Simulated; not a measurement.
# Pb: stress in a strained cell, part 2 of 2

Pb is deformed so: equal xy, yz and zx engineering shear strains of +3 %. What stress and forces result, by LAPW, PAW and all-electron datasets made for the crystal?

DFT PBE; a database cell (COD). «Crystal datasets» are all-electron PAW datasets made for this crystal. Earlier steps stand in the parts before.

### 5 Datasets made for this crystal

input.yaml

```yaml
crystal:
  lattice:
    - [3.4800006906, 0.0522000104, 0.0522000104]
    - [-1.6947938102, 2.987668998, 0.0191065299]
    - [0.08385, 0.08385, 5.59]
  atoms:
    - { symbol: Pb, position: [0.3333333333, 0.6666666667, 0.25] }
    - { symbol: Pb, position: [0.6666666667, 0.3333333333, 0.75] }
kpoints:
  mp_grid: { grid: [12, 12, 7] }
scf:
  occupations: { method: fermi_dirac, width: 0.05 }
hamiltonian:
  xc: pbe
  pseudopotentials: { kind: all_electron, datasets: crystal }
output:
  forces: true
  stress: true
  eigenvalues: true
  efg: { contact_densities: true }
```

Run with:

```
dft run input.yaml --threads 1 --pin off --max-ram 3072MiB --backend cpu --events-out ev --progress --plain --runs-dir out
```

The program printed:

```text
hamiltonian.pseudopotentials.datasets: crystal makes datasets for this crystal and solves the spheres of its atoms anew in each pass: cutoff 260.0 eV, the density's 1040.0 eV; for an error of 0.50 meV an atom under PBE, 1.0 meV for the cell; an energy difference from a run of another recipe may be off by several times the error for the cell, under r2SCAN by more, where some 0.1 meV an atom stays at smaller errors; Pb in spheres of 1.376 Å, 14 of its electrons in bands
band count auto-derived: 20 (N_el = 28.0; filled up to band 14; 18 by the electrons, moments and atoms)
Pb: output.efg is read without spin–orbit coupling, which moves field gradients at and beside such atoms by some per cent and up to a factor of two; PAW files take it under magnetization.noncollinear and magnetization.spin_orbit
Engine: dft
Pseudopotentials: kind: all_electron
Pseudopotential: Pb, paw, valence charge 14, recommended cutoff 260 eV (normal), Koelling and Harmon's equation, gaussian nucleus
Functional definition: PBE
  parameter kappa = 0.804
  parameter beta = 0.06672455060314922
  exchange = pbe_x(kappa = kappa, mu = beta*pi^2/3)
  correlation = pbe_c(beta = beta)
Crystal: 2 atoms, lattice volume = 58.588 Å³
Basis set: ecut = 260 eV, 563 PW (Γ), exchange–correlation on 40×40×60 points (8 copies of the dense FFT grid, shifted against one another)
Bands: 20, of which v1, the nominal top of the filled ones, is band 14 counted from 1 (13 counted from 0)
Symmetry: 2 space group operations
Space group: P-1 (ITA 2), of the structure as read, at distance tolerance 3.9e-5 Å
k-points: 506 of 1008
Non-local potential: Pb, projectors of the file, l = 0: 1, l = 1: 1, l = 2: 2
PAW form: soft (Blöchl's): semilocal exchange-correlation on the pseudo side does not see the compensation charge
PAW one-centre angular grid: Pb, 590 points (default); XC on its mesh's 1809 points in the sphere
Initial density: superposition of atomic densities (neutral atoms: chi_scale 0, normalization atom)
Initial wavefunctions: pseudopotential atomic-orbital guess
Functional: x = pbe(κ = 0.804, μ = 0.2195149727645171), c = pbe(β = 0.06672455060314922)
iter 1 solved again at ethr=2.75e-4 eV; its pass at ethr=1.00e-1 eV (dr2=7.70e-2 eV) is discarded
SCF iter   1: F=—  HF=-1136133.137617 eV  |F-HF|=—  |Δ(HF+E_count)|=         —  Δρ=9.31e-3  dr2=7.68e-2  ethr=2.75e-4  ⟨swp⟩=4.8  Hψ=59804  notcnv=0
preconditioner: auto → Kerker (q_TF=auto, 2.412 Å⁻¹)  [metal: Δε(μ)=0.002 eV  Ē_g=18.357 eV  σ=0.050 eV  W_gap=0.01  n_scr=22 (ndim 8)  ℏωp=25.7 eV  f_vac=0.000  D(μ)=1.24/eV (n_scr^D=2)]
SCF iter   2: F=—  HF=-1136133.109241 eV  |F-HF|=—  |Δ(HF+E_count)|=   2.84e-2  Δρ=6.21e-3  dr2=3.51e-2  ethr=2.74e-4  ⟨swp⟩=2.2  Hψ=17984  notcnv=0  defer=30
iter 3 solved again at ethr=5.25e-6 eV; its pass at ethr=1.25e-4 eV (dr2=1.47e-3 eV) is discarded
SCF iter   3: F=—  HF=-1136133.090455 eV  |F-HF|=—  |Δ(HF+E_count)|=   1.88e-2  Δρ=1.41e-3  dr2=1.42e-3  ethr=5.25e-6  ⟨swp⟩=2.0  Hψ=38798  notcnv=0
SCF iter   4: F=—  HF=-1136133.090614 eV  |F-HF|=—  |Δ(HF+E_count)|=   1.59e-4  Δρ=8.62e-4  dr2=4.83e-4  ethr=5.08e-6  ⟨swp⟩=2.7  Hψ=17953  notcnv=0
SCF iter   5: F=—  HF=-1136133.090771 eV  |F-HF|=—  |Δ(HF+E_count)|=   1.57e-4  Δρ=1.20e-4  dr2=6.08e-6  ethr=1.73e-6  ⟨swp⟩=3.0  Hψ=29519  notcnv=0  defer=2
SCF iter   6: F=—  HF=-1136133.090771 eV  |F-HF|=—  |Δ(HF+E_count)|=   2.34e-7  Δρ=4.65e-5  dr2=1.11e-6  ethr=2.17e-8  ⟨swp⟩=3.0  Hψ=19146  notcnv=0
SCF iter   7: F=-1136133.090771 eV  HF=-1136133.090771 eV  |F-HF|=1.40e-8  |Δ(HF+E_count)|=   4.61e-7  Δρ=7.89e-6  dr2=3.16e-8  ethr=3.97e-9  ⟨swp⟩=3.0  Hψ=19447  notcnv=0
SCF 1 converged in 7 iterations: F = -1136133.090772 eV  dr2 = 3.16e-8
  Residual-converged pass: ⟨swp⟩=3.0  Hψ=23628  notcnv=0  max |occ|·‖R‖ = 5.1e-6 eV (tolerance 5.3e-6 eV)  dr2=3.22e-8  dr2_onsite=3.15e-8  max |Δocc| = 9.2e-10
SCF converged after 7 iterations
Free energy (F): -1136133.090772 eV
Harris-Foulkes:  -1136133.090772 eV  (|F-HF|=1.40e-8)
Internal energy: -1136133.080509 eV  (E = F + TS)
E sigma→0 (E₀):  -1136133.085640 eV
Entropy (-TS):   -0.010263 eV (-5.131 meV/atom)
Past the cutoff: the bands carry plane waves up to 1.75 times it, of which those up to 1.5 times it add -0.000331 eV an atom, each by itself; the spheres take 0.000643 eV an atom off the energy for waves past 1.75 times it
By the cutoff:   a pressure is off by up to 0.008 GPa (1.2 times the spheres' own share and the shells' term, over an atom's volume, and 0.004 GPa: a bound that held against runs at twice the plane waves)
Past the cutoffs: a stress includes 0.0007 GPa for waves and charges beyond them, in addition to the slope of what the spheres take
In the spheres:  the bands' charges fall short by 7.7e-7 e at most (sound up to 1e-3)
Fermi energy:    16.325255 eV
--- Per-component energies (eV) ---
  The terms above E_closure are by the made datasets' own strengths, without shells solved beside the bands.
--- Forces (eV/Å), atoms counted from 1 ---
  atom   1  Pb    -0.01038638     0.00137483     0.00681388
  atom   2  Pb     0.01038638    -0.00137483    -0.00681388
  max |Σ_I F_I| component: 0.00e0 eV/Å
--- Stress (GPa, compression-positive) ---
        3.863662      -0.391472      -0.436219
       -0.391472       3.964155      -0.451952
       -0.436219      -0.451952       4.556516
  P = ⅓ Tr σ = 4.1281 GPa (41.281 kbar)
--- PAW observables at the nuclei: V_zz in 10²¹ V/m², potentials from the cell's mean, atoms counted from 1 ---
  atom   1  Pb V_zz =    +3.866619   η = 0.7486   by run symmetry: allowed
            electrostatic potential = -17482.732397 V   contact ρ = 16521296.032448 e/Å³
  atom   2  Pb V_zz =    +3.866619   η = 0.7486   by run symmetry: allowed
            electrostatic potential = -17482.732397 V   contact ρ = 16521296.032448 e/Å³
--- Band table (eV; the first three rows and the last of 506) ---
  k-point 0: bands = ["-0.8085", "-0.7668", "-0.7600", "-0.7349", "-0.7129", "-0.6918", "-0.6736", "-0.6722", "-0.4847", "-0.4747", "4.3557", "8.3513", "12.0092", "21.7157", "22.1028", "23.5450", "24.0018", "24.5050"]
  k-point 1: bands = ["-0.8055", "-0.7794", "-0.7557", "-0.7388", "-0.7275", "-0.6964", "-0.6572", "-0.6482", "-0.4893", "-0.4789", "4.4604", "7.8531", "12.7262", "21.7919", "22.1823", "23.1534", "23.4841", "23.9144"]
  k-point 2: bands = ["-0.8001", "-0.7884", "-0.7594", "-0.7471", "-0.7405", "-0.7114", "-0.6200", "-0.6066", "-0.5034", "-0.4924", "4.7754", "6.9219", "14.3111", "20.8487", "22.0094", "22.4068", "23.2306", "23.6603"]
  k-point 505: bands = ["-0.8543", "-0.8505", "-0.8026", "-0.7913", "-0.6588", "-0.5917", "-0.4874", "-0.4611", "-0.4515", "-0.4388", "8.7286", "9.0880", "12.3973", "12.8268", "19.0831", "19.4835", "19.8157", "20.4934"]
```

Run time: 56 s. Hardware: 1 thread of Intel Xeon Platinum 8488C (Sapphire Rapids), shared host; peak memory 1.4 GiB.

In short: pressure 4.13 GPa; no gap; largest force 0.012 eV/Å; Vzz Pb1 3.87 (η = 0.75) (10²¹ V/m²).

### 6 Stress and forces compared

Stress (GPa, compression positive):

```csv
method,xx,yy,zz,yz,xz,xy
LAPW,3.86,3.96,4.56,-0.45,-0.44,-0.39
PAW,3.85,3.95,4.55,-0.45,-0.44,-0.39
crystal datasets,3.86,3.96,4.56,-0.45,-0.44,-0.39
```

Forces (eV/Å):

```csv
atom,LAPW x,LAPW y,LAPW z,PAW x,PAW y,PAW z,crystal datasets x,crystal datasets y,crystal datasets z
Pb1,-0.010,0.001,0.007,-0.010,0.001,0.007,-0.010,0.001,0.007
Pb2,0.010,-0.001,-0.007,0.010,-0.001,-0.007,0.010,-0.001,-0.007
```

| method | pressure (GPa) | largest force (eV/Å) | Vzz Pb1 (10²¹ V/m²) | SCF cycles, all passes |
| --- | --- | --- | --- | --- |
| LAPW | 4.13 | 0.012 | – | 6 |
| PAW | 4.12 | 0.012 | 3.82 | 7 |
| crystal datasets | 4.13 | 0.012 | 3.87 | 7 |

### 7 Results

The summary covers parts 1 to 2.

```
                                 quantity                                           value
                                 pressure  LAPW 4.13, PAW 4.12, crystal datasets 4.13 GPa
largest shear or deviatoric stress (LAPW)                                        0.45 GPa
```

The largest part of the stress beyond the pressure is 0.45 GPa in size, in the yz component; the atoms are carried along and not relaxed. No run of the undeformed cell stands beside it, so the pressure holds what the given cell had before the change. PAW: stress within 0.01 GPa of LAPW. Crystal datasets: stress within 0.01 GPa of LAPW. Spin-orbit coupling is left out, though the cell holds Pb; in elements this heavy it can shift bands and gaps by tenths of an eV.
